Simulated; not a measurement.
# AlN: F on a N site, part 3 of 3

Aim: put F on a N site into a supercell of AlN, relax it, and see where its spin, its levels and any extra charge sit.

DFT PBE, scalar-relativistic, plane waves, PAW. Earlier steps stand in the parts before.

### 5 Energy-resolved densities of the defect cell

input.yaml reads:

```yaml
crystal:
  lattice:
    - [0.0, 6.551981, 6.551981]
    - [6.551981, 0.0, 6.551981]
    - [6.551981, 6.551981, 0.0]
  atoms:
    - { symbol: Al, position: [0.0022119063, -0.0028464587, 0.0032934915] }
    - { symbol: Al, position: [0.0022596647, -0.0016314452, 0.3364527538] }
    - { symbol: Al, position: [0.0013585042, -0.002798311, 0.6693191223] }
    - { symbol: Al, position: [0.0003688355, 0.3308767823, 0.0015286507] }
    - { symbol: Al, position: [-0.0329432903, 0.3450910623, 0.3425393212] }
    - { symbol: Al, position: [0.0013608032, 0.3319266176, 0.6693224163] }
    - { symbol: Al, position: [0.000408323, 0.6669699086, 0.0015427358] }
    - { symbol: Al, position: [0.002207437, 0.6627667071, 0.3364284076] }
    - { symbol: Al, position: [0.0004581753, 0.6651646727, 0.6690168961] }
    - { symbol: Al, position: [0.3353272218, -0.0016247908, 0.0033635893] }
    - { symbol: Al, position: [0.3420014429, 0.0044136912, 0.343158057] }
    - { symbol: Al, position: [0.3333837909, -0.002216122, 0.6708758903] }
    - { symbol: Al, position: [0.3414508035, 0.3451533333, -0.0319233564] }
    - { symbol: Al, position: [0.3420948909, 0.3100738476, 0.3432143566] }
    - { symbol: Al, position: [0.3337662125, 0.3334906057, 0.6640726178] }
    - { symbol: Al, position: [0.3353144493, 0.6627581007, 0.0033308857] }
    - { symbol: Al, position: [0.3322713879, 0.6670001284, 0.333437543] }
    - { symbol: Al, position: [0.3337578666, 0.6685255567, 0.6640115415] }
    - { symbol: Al, position: [0.6681890967, -0.0027431334, 0.0024386199] }
    - { symbol: Al, position: [0.6697792616, -0.0022053671, 0.3344752479] }
    - { symbol: Al, position: [0.667245682, -0.0013973358, 0.6683613314] }
    - { symbol: Al, position: [0.6681894749, 0.331940727, 0.0024475811] }
    - { symbol: Al, position: [0.6629445925, 0.333484305, 0.3348847739] }
    - { symbol: Al, position: [0.6667720988, 0.3325944307, 0.6678421289] }
    - { symbol: Al, position: [0.6678673599, 0.6651626468, 0.0016121696] }
    - { symbol: Al, position: [0.6628729856, 0.6685503795, 0.3348899126] }
    - { symbol: Al, position: [0.6672486715, 0.6656099739, 0.6683504043] }
    - { symbol: F, position: [0.180410742, 0.3190829606, 0.1814159365] }
    - { symbol: "N", position: [0.2483852718, 0.2471825478, 0.5918720586] }
    - { symbol: "N", position: [0.2521438535, 0.2478635245, 0.9113936609] }
    - { symbol: "N", position: [0.2529346911, 0.5713059113, 0.2540622355] }
    - { symbol: "N", position: [0.2503755871, 0.5830997518, 0.5832253869] }
    - { symbol: "N", position: [0.2521938659, 0.5884446591, 0.9113212545] }
    - { symbol: "N", position: [0.2529884544, 0.9213567151, 0.2541017638] }
    - { symbol: "N", position: [0.2483943735, 0.9123926006, 0.5918654073] }
    - { symbol: "N", position: [0.2519895347, 0.9127038971, 0.9224279933] }
    - { symbol: "N", position: [0.590797312, 0.2471743281, 0.2494634195] }
    - { symbol: "N", position: [0.5837512131, 0.2494787384, 0.5848778706] }
    - { symbol: "N", position: [0.5839379595, 0.2488619131, 0.9181859359] }
    - { symbol: "N", position: [0.5820596154, 0.5831004648, 0.2515416169] }
    - { symbol: "N", position: [0.5837334205, 0.5817096969, 0.5848730573] }
    - { symbol: "N", position: [0.585205131, 0.5812594214, 0.9180988151] }
    - { symbol: "N", position: [0.5907615792, 0.9124275849, 0.2494667997] }
    - { symbol: "N", position: [0.5840319922, 0.9153290589, 0.5851244798] }
    - { symbol: "N", position: [0.5852336695, 0.9152294949, 0.9181079771] }
    - { symbol: "N", position: [0.9102583481, 0.2478749459, 0.2532841952] }
    - { symbol: "N", position: [0.9170783649, 0.2488438905, 0.5850761013] }
    - { symbol: "N", position: [0.9174288327, 0.2471040391, 0.9185286797] }
    - { symbol: "N", position: [0.9101847746, 0.5884025141, 0.253332805] }
    - { symbol: "N", position: [0.9170009374, 0.5812537049, 0.5863108631] }
    - { symbol: "N", position: [0.9183807979, 0.5809443915, 0.9195416405] }
    - { symbol: "N", position: [0.9213375055, 0.9127071295, 0.2530815047] }
    - { symbol: "N", position: [0.9169888362, 0.915224692, 0.5863391725] }
    - { symbol: "N", position: [0.9174382026, 0.9166999822, 0.9185462706] }
magnetization:
  spin_polarized: true
basis:
  ecutwfc: 420
  fft_grid_basis: typed
kpoints:
  mp_grid: { grid: [2, 2, 2] }
hamiltonian:
  xc: pbe
  pseudopotentials: { kind: paw }
scf:
  occupations: { method: gaussian, width: 0.05 }
  n_extra_bands: 20
output:
  forces: true
  stress: false
  eigenvalues: true
  bader: false
  write_density: false
  volumetric_format: npy
  populations: true
  band_densities: [{ e_range: [-0.94, -0.33] }, { e_range: [0.33, 0.94] }]
  dos:
    e_range: [-30, 8]
    de: 0.02
    method: { smearing: { sigma: 0.03, scheme: gaussian } }
    projected: { site_lists: { Al: [Al], F: [F], "N": ["N"] } }
checkpoint:
  read: start.run
  write: ck
  compress: false
  write_wavefunctions: false
  write_every: 100000
```

Command:

```bash
dft run input.yaml --threads 4 --pin off --max-ram 10240MiB --backend cpu --events-out ev --progress --plain --runs-dir out
```

Standard output, cut to the lines that bear on the results:

```text
Warning: checkpoint.read: spin seed differs: saved 05cf70416663…, current fabeab18c3a5…; the loaded state replaces the seed-built initial guess (but the starting_ns of a DFT+U solve that opens without the state's occupation matrices), so the run may converge into the producing seed's [...]
Warning: RAYON_NUM_THREADS=4 ignored (pool sized by the plan → 4); use --threads N
scf.n_extra_bands = 20 over 109 filled bands (N_el = 218.0): the run solves 129 bands
[...]
Pseudopotentials: kind: paw
Pseudopotential: Al, paw, valence charge 3, recommended cutoff 420 eV (normal), Al.paw
[...]
    44      N      6.0179    -0.0000
    45      N      6.0288    -0.0000
    46      N      6.0096    -0.0000
    47      N      6.0173    -0.0000
    48      N      6.0288    -0.0000
    49      N      6.0179    -0.0000
    50      N      6.0142     0.0000
    51      N      6.0129     0.0000
    52      N      6.0179    -0.0000
    53      N      6.0172    -0.0000
  spilling = 0.007636 (of n_electrons = 218.000000)
--- Band densities, each state counted as filled ---
  window                                       electrons  max residual (eV)  cut levels
  e_range: [-0.94, -0.33]            1.000000 + 1.000000             5.0e-7           0
  e_range: [0.33, 0.94]              0.375000 + 0.375000             3.1e-5           0
```

It took 66 s on 4 threads of Arm Neoverse N1, shared host; peak memory 2.4 GiB.

A state near the Fermi level.

The state is localised: about 95 % lies on the atoms within 3.2 Å of the site, which are 30 % of all atoms; mostly on two Al atoms 1.9 Å from the site (35 % together), one F atom 0.9 Å from the site (15 %) and four N atoms 3.1 Å from the site (30 % together).
Its character is Al 3p (50 %), N 2p (25 %) and Al 3s (15 %).
The perfect supercell's gap is 3.3 eV at this level.

### 6 Charge state +1 at the neutral geometry

A uniform background compensates the charge; no finite-size correction is applied.

input.yaml, as its differences from that of step 5:

```diff
@@ -10,3 +10,3 @@
     - { symbol: Al, position: [0.0003688355, 0.3308767823, 0.0015286507] }
-    - { symbol: Al, position: [-0.0329432903, 0.3450910623, 0.3425393212] }
+    - { symbol: Al, position: [-0.0329432903, 0.3450910623, 0.3425393212], spin: 0.2 }
     - { symbol: Al, position: [0.0013608032, 0.3319266176, 0.6693224163] }
@@ -16,6 +16,6 @@
     - { symbol: Al, position: [0.3353272218, -0.0016247908, 0.0033635893] }
-    - { symbol: Al, position: [0.3420014429, 0.0044136912, 0.343158057] }
+    - { symbol: Al, position: [0.3420014429, 0.0044136912, 0.343158057], spin: 0.2 }
     - { symbol: Al, position: [0.3333837909, -0.002216122, 0.6708758903] }
-    - { symbol: Al, position: [0.3414508035, 0.3451533333, -0.0319233564] }
-    - { symbol: Al, position: [0.3420948909, 0.3100738476, 0.3432143566] }
+    - { symbol: Al, position: [0.3414508035, 0.3451533333, -0.0319233564], spin: 0.2 }
+    - { symbol: Al, position: [0.3420948909, 0.3100738476, 0.3432143566], spin: 0.2 }
     - { symbol: Al, position: [0.3337662125, 0.3334906057, 0.6640726178] }
@@ -33,3 +33,3 @@
     - { symbol: Al, position: [0.6672486715, 0.6656099739, 0.6683504043] }
-    - { symbol: F, position: [0.180410742, 0.3190829606, 0.1814159365] }
+    - { symbol: F, position: [0.180410742, 0.3190829606, 0.1814159365], spin: 0.2 }
     - { symbol: "N", position: [0.2483852718, 0.2471825478, 0.5918720586] }
@@ -62,2 +62,3 @@
   spin_polarized: true
+total_charge: 1
 basis:
@@ -72,3 +73,2 @@
   occupations: { method: gaussian, width: 0.05 }
-  n_extra_bands: 20
 output:
@@ -77,17 +77,5 @@
   eigenvalues: true
-  bader: false
-  write_density: false
+  bader: true
+  write_density: true
   volumetric_format: npy
   populations: true
-  band_densities: [{ e_range: [-0.94, -0.33] }, { e_range: [0.33, 0.94] }]
-  dos:
-    e_range: [-30, 8]
-    de: 0.02
-    method: { smearing: { sigma: 0.03, scheme: gaussian } }
-    projected: { site_lists: { Al: [Al], F: [F], "N": ["N"] } }
-checkpoint:
-  read: start.run
-  write: ck
-  compress: false
-  write_wavefunctions: false
-  write_every: 100000
```

Command:

```bash
dft run input.yaml --threads 4 --pin off --max-ram 10240MiB --backend cpu --events-out ev --progress --plain --runs-dir out
```

Standard output, cut to the lines that bear on the results:

```text
Warning: RAYON_NUM_THREADS=4 ignored (pool sized by the plan → 4); use --threads N
[...]
[... 5 set-up lines as earlier in the session ...]
[...]
Crystal: 54 atoms, lattice volume = 562.533 Å³
[...]
    43      N     -2.4173     0.0012     0.0015
    44      N     -2.4194     0.0012     0.0002
    45      N     -2.4123     0.0014     0.0085
    46      N     -2.4289     0.0013     0.0129
    47      N     -2.4165     0.0013     0.0017
    48      N     -2.4121     0.0014     0.0086
    49      N     -2.4194     0.0012     0.0002
    50      N     -2.4176     0.0012     0.0005
    51      N     -2.4154     0.0012     0.0004
    52      N     -2.4195     0.0012     0.0002
    53      N     -2.4164     0.0013     0.0017
  estimated error of the sums over rays = 5.2e-4 e
```

It took 7.6 min on 4 threads of Arm Neoverse N1, shared host; peak memory 2.7 GiB.

Spin density, up less down.

Spin density, up less down in a lattice plane of the grid's cell (edges 9.27 and 9.27 Å, at 0.247 of the third edge), which holds N.

Ten even steps from ' ' (-1.71 × 10⁻³ e/Å³) to '@' (132.24 × 10⁻³ e/Å³):
```
                          ..                    
                                                
                                                
                                                
                                                
          ....                                  
          ::--..                                
          ..--                                  
          ::%%==                              ..
              ..                                
        ....                                    
      ..::--==--..                              
        ..--##@@++..                            
          ..==%%@@++..  ..--  ..                
              --****--    ##++==::        ..    
          --    ::--::    ..::  ....            
                  ....                          
                                                
                                                
                                                
```
Columns run along the first of these edges and rows up along the second, over one cell in 24 and 20 even steps from the bottom left corner. Atoms in the plane (fractional): N at (0.25, 0.59), N at (0.25, 0.91), N at (0.59, 0.25), N at (0.58, 0.58), N at (0.58, 0.92), N at (0.91, 0.25), N at (0.92, 0.59), N at (0.92, 0.92).

How large is the moment, and where does it sit?

- The supercell carries 1.0 μB.
- The unpaired spin is localised: over 95 % lies on the atoms within 3.2 Å of the site, which are 30 % of all atoms; mostly on two Al atoms 1.9 Å from the site (40 % together), one F atom 0.9 Å from the site (15 %) and four N atoms 3.1 Å from the site (35 % together).

Change of density from the neutral defect, for each electron.

Change of density from the neutral defect, for each electron in a lattice plane of the grid's cell (edges 9.27 and 9.27 Å, at 0.247 of the third edge), which holds N.

Ten even steps from ' ' (-85.93 × 10⁻³ e/Å³) to '@' (21.32 × 10⁻³ e/Å³):
```
##########%%++##%%%%%%%%##==**%%################
##############%%##########%%%%##################
##%%########**##################################
%%%%############################################
%%##############################################
##########******################################
########%%##++**####%%%%####################%%##
%%%%######%%##@@######%%####################%%##
##%%%%%%%%**  ++%%####%%%%################%%##==
%%%%%%%%%%%%%%##########%%%%####################
%%%%########%%@@%%%%########%%%%%%############%%
%%%%##****++++**##%%%%%%######################%%
%%######**++==--++##%%%%######################%%
%%%%####%%%%**----++##@@##++@@##**########%%####
%%%%####%%@@%%**====**%%%%..++******######**##**
##%%########@@%%**++**##%%####@@##**########%%%%
##%%%%######%%%%##****##%%%%####################
####%%%%################%%%%%%##################
######%%%%%%%%######%%%%%%%%%%########%%%%######
############%%%%%%%%%%%%%%####%%####%%%%########
```
Columns run along the first of these edges and rows up along the second, over one cell in 24 and 20 even steps from the bottom left corner. Atoms in the plane (fractional): N at (0.25, 0.59), N at (0.25, 0.91), N at (0.59, 0.25), N at (0.58, 0.58), N at (0.58, 0.92), N at (0.91, 0.25), N at (0.92, 0.59), N at (0.92, 0.92).

Does the defect hold the charge?

- The hole is localised: about 65 % lies on the atoms within 3.2 Å of the site, which are 30 % of all atoms; mostly on one F atom 0.9 Å from the site (10 %), two Al atoms 1.9 Å from the site (15 % together) and four N atoms 3.1 Å from the site (20 % together).
- The moment goes from 0.0 to 1.0 μB.

### 7 Summary of results

What follows sums up all 3 parts.

| quantity | value |
| --- | --- |
| gap of the perfect supercell on its mesh | 3.32 eV |
| neutral defect | moment 0.00 μB, largest force 0.02 eV/Å |
| charge +1 | moment 1.00 μB, largest force 2.20 eV/Å |

In words: The state is localised: about 95 % lies on the atoms within 3.2 Å of the site, which are 30 % of all atoms; mostly on two Al atoms 1.9 Å from the site (35 % together), one F atom 0.9 Å from the site (15 %) and four N atoms 3.1 Å from the site (30 % together). Its character is Al 3p (50 %), N 2p (25 %) and Al 3s (15 %). The supercell carries 1.0 μB. The unpaired spin is localised: over 95 % lies on the atoms within 3.2 Å of the site, which are 30 % of all atoms; mostly on two Al atoms 1.9 Å from the site (40 % together), one F atom 0.9 Å from the site (15 %) and four N atoms 3.1 Å from the site (35 % together). The hole is localised: about 65 % lies on the atoms within 3.2 Å of the site, which are 30 % of all atoms; mostly on one F atom 0.9 Å from the site (10 %), two Al atoms 1.9 Å from the site (15 % together) and four N atoms 3.1 Å from the site (20 % together). The moment goes from 0.0 to 1.0 μB. In a cell this small the defect feels its images, so levels broaden into bands. A semilocal functional narrows the host's gap and tends to spread defect states.
